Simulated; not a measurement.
# Ionising rhenium step by step, Re³⁸⁺ to Re⁵⁶⁺

Aim: the successive ionisation energies of rhenium, each ion in the ground configuration that NIST lists, set against the tabulated values. Each value is a difference of total energies (Δ-SCF).

The numbers are computed with a radial shooting solver on a logarithmic mesh, Libxc functionals (scalar-relativistic Kohn-Sham, PBE, spin-unpolarised, spherical densities, point nucleus), except any that are marked as measured or tabulated.

### 1 Starting point

| Item | Value |
| --- | --- |
| element | rhenium (Z = 75) |
| charges | 38 to 56 |
| first configuration | [Kr] 4d1 |
| last configuration | [Ar] 3d1 |

The outer shells:

Re³⁸⁺
```
[Kr] core
4d [↑ ][  ][  ][  ][  ]
```

Re⁵⁶⁺
```
[Ar] core
3d [↑ ][  ][  ][  ][  ]
```

### 2 Re³⁸⁺, [Kr] 4d1

Input:

```text
Z 75
configuration [Kr] 4d1
relativity scalar-relativistic
functional pbe,pbe
spin unpolarised
nucleus point
c 137.035999084
```

### 3 Re³⁹⁺, [Kr]

Input:

```text
Z 75
configuration [Kr] 5s0 4d0
relativity scalar-relativistic
functional pbe,pbe
spin unpolarised
nucleus point
c 137.035999084
```

### 4 Re⁴⁰⁺, [Ar] 3d10 4s2 4p5

Input:

```text
Z 75
configuration [Ar] 3d10 4s2 4p5
relativity scalar-relativistic
functional pbe,pbe
spin unpolarised
nucleus point
c 137.035999084
```

### 5 Re⁴¹⁺, [Ar] 3d10 4s2 4p4

Input:

```text
Z 75
configuration [Ar] 3d10 4s2 4p4 5s0 4d0
relativity scalar-relativistic
functional pbe,pbe
spin unpolarised
nucleus point
c 137.035999084
```

### 6 Re⁴²⁺, [Ar] 3d10 4s2 4p3

Input:

```text
Z 75
configuration [Ar] 3d10 4s2 4p3
relativity scalar-relativistic
functional pbe,pbe
spin unpolarised
nucleus point
c 137.035999084
```

### 7 Re⁴³⁺, [Ar] 3d10 4s2 4p2

Input:

```text
Z 75
configuration [Ar] 3d10 4s2 4p2
relativity scalar-relativistic
functional pbe,pbe
spin unpolarised
nucleus point
c 137.035999084
```

### 8 Re⁴⁴⁺, [Ar] 3d10 4s2 4p1

Input:

```text
Z 75
configuration [Ar] 3d10 4s2 4p1
relativity scalar-relativistic
functional pbe,pbe
spin unpolarised
nucleus point
c 137.035999084
```

### 9 Re⁴⁵⁺, [Ar] 3d10 4s2

Input:

```text
Z 75
configuration [Ar] 3d10 4s2
relativity scalar-relativistic
functional pbe,pbe
spin unpolarised
nucleus point
c 137.035999084
```

### 10 Re⁴⁶⁺, [Ar] 3d10 4s1

Input:

```text
Z 75
configuration [Ar] 3d10 4s1
relativity scalar-relativistic
functional pbe,pbe
spin unpolarised
nucleus point
c 137.035999084
```

### 11 Re⁴⁷⁺, [Ar] 3d10

Input:

```text
Z 75
configuration [Ar] 3d10
relativity scalar-relativistic
functional pbe,pbe
spin unpolarised
nucleus point
c 137.035999084
```

### 12 Re⁴⁸⁺, [Ar] 3d9

Input:

```text
Z 75
configuration [Ar] 3d9
relativity scalar-relativistic
functional pbe,pbe
spin unpolarised
nucleus point
c 137.035999084
```

### 13 Re⁴⁹⁺, [Ar] 3d8

Input:

```text
Z 75
configuration [Ar] 3d8
relativity scalar-relativistic
functional pbe,pbe
spin unpolarised
nucleus point
c 137.035999084
```

### 14 Re⁵⁰⁺, [Ar] 3d7

Input:

```text
Z 75
configuration [Ar] 3d7
relativity scalar-relativistic
functional pbe,pbe
spin unpolarised
nucleus point
c 137.035999084
```

### 15 Re⁵¹⁺, [Ar] 3d6

Input:

```text
Z 75
configuration [Ar] 3d6
relativity scalar-relativistic
functional pbe,pbe
spin unpolarised
nucleus point
c 137.035999084
```

### 16 Re⁵²⁺, [Ar] 3d5

Input:

```text
Z 75
configuration [Ar] 3d5 4s0 4p0
relativity scalar-relativistic
functional pbe,pbe
spin unpolarised
nucleus point
c 137.035999084
```

### 17 Re⁵³⁺, [Ar] 3d4

Input:

```text
Z 75
configuration [Ar] 3d4
relativity scalar-relativistic
functional pbe,pbe
spin unpolarised
nucleus point
c 137.035999084
```

### 18 Re⁵⁴⁺, [Ar] 3d3

Input:

```text
Z 75
configuration [Ar] 3d3 4s0 4p0
relativity scalar-relativistic
functional pbe,pbe
spin unpolarised
nucleus point
c 137.035999084
```

### 19 Re⁵⁵⁺, [Ar] 3d2

Input:

```text
Z 75
configuration [Ar] 3d2 4s0 4p0
relativity scalar-relativistic
functional pbe,pbe
spin unpolarised
nucleus point
c 137.035999084
```

### 20 Re⁵⁶⁺, [Ar] 3d1

Input:

```text
Z 75
configuration [Ar] 3d1
relativity scalar-relativistic
functional pbe,pbe
spin unpolarised
nucleus point
c 137.035999084
```

**Question.** What will these runs give? Wanted: for each run, species; configuration; Δ-SCF; −ε(HOMO); NIST; error.

As calculated:

| species | configuration | Δ-SCF (eV) | −ε(HOMO) (eV) | NIST (eV) | error (%) |
| --- | --- | --- | --- | --- | --- |
| Re³⁸⁺ | [Kr] 4d1 | 1686.8 | 1659.5 | 1696 (theory) | -0.5 |
| Re³⁹⁺ | [Kr] | 1944.7 | 1917.7 | 1912 (theory) | +1.7 |
| Re⁴⁰⁺ | [Ar] 3d10 4s2 4p5 | 2001.2 | 1974.0 | 1966 (theory) | +1.8 |
| Re⁴¹⁺ | [Ar] 3d10 4s2 4p4 | 2057.9 | 2030.6 | 2025 (theory) | +1.6 |
| Re⁴²⁺ | [Ar] 3d10 4s2 4p3 | 2114.9 | 2087.5 | 2080 (theory) | +1.7 |
| Re⁴³⁺ | [Ar] 3d10 4s2 4p2 | 2172.0 | 2144.5 | 2240 (theory) | -3.0 |
| Re⁴⁴⁺ | [Ar] 3d10 4s2 4p1 | 2229.3 | 2201.7 | 2302 (theory) | -3.2 |
| Re⁴⁵⁺ | [Ar] 3d10 4s2 | 2465.6 | 2437.1 | 2450 (theory) | +0.6 |
| Re⁴⁶⁺ | [Ar] 3d10 4s1 | 2525.2 | 2496.2 | 2514.5 (semi-emp.) | +0.4 |
| Re⁴⁷⁺ | [Ar] 3d10 | 4242.3 | 4179.0 | 4214 (exp.) | +0.7 |
| Re⁴⁸⁺ | [Ar] 3d9 | 4374.3 | 4310.3 | 4335 (theory) | +0.9 |
| Re⁴⁹⁺ | [Ar] 3d8 | 4507.8 | 4443.0 | 4468 (theory) | +0.9 |
| Re⁵⁰⁺ | [Ar] 3d7 | 4642.7 | 4577.2 | 4609 (theory) | +0.7 |
| Re⁵¹⁺ | [Ar] 3d6 | 4779.1 | 4712.9 | 4745 (theory) | +0.7 |
| Re⁵²⁺ | [Ar] 3d5 | 4916.9 | 4850.0 | 4877 (theory) | +0.8 |
| Re⁵³⁺ | [Ar] 3d4 | 5056.0 | 4988.5 | 5099 (theory) | -0.8 |
| Re⁵⁴⁺ | [Ar] 3d3 | 5196.5 | 5128.3 | 5236 (theory) | -0.8 |
| Re⁵⁵⁺ | [Ar] 3d2 | 5338.4 | 5269.5 | 5388 (theory) | -0.9 |

In words: Reference values: NIST Atomic Spectra Database (exp. measured, semi-emp. semi-empirical, theory a theoretical value adopted there). The steepest step, after dividing by the final charge, comes at Re⁴⁷⁺ in [Ar] 3d10, where the value goes from 2525.2 to 4242.3 eV. There the highest level belongs to another shell. The Δ-SCF values miss the measured or semi-empirical entries by +0.5 % in the signed mean; the largest miss is +0.7 % (Re⁴⁷⁺). Minus the highest eigenvalue gives 98 to 99 % of the Δ-SCF value along the ladder. Spin polarisation and multiplet splitting are left out, so open shells lie too high by an amount that depends on their filling. Spin-orbit splitting is averaged out at the scalar-relativistic level.

**Sources of the measured values.**

From NIST Atomic Spectra Database: ionisation energy of Re⁴⁷⁺ 4214 ± 4 eV.

Cost: 19 timed runs behind this took 0.08 to 0.11 s of wall time each (median 0.09 s), on one thread (processor not recorded).
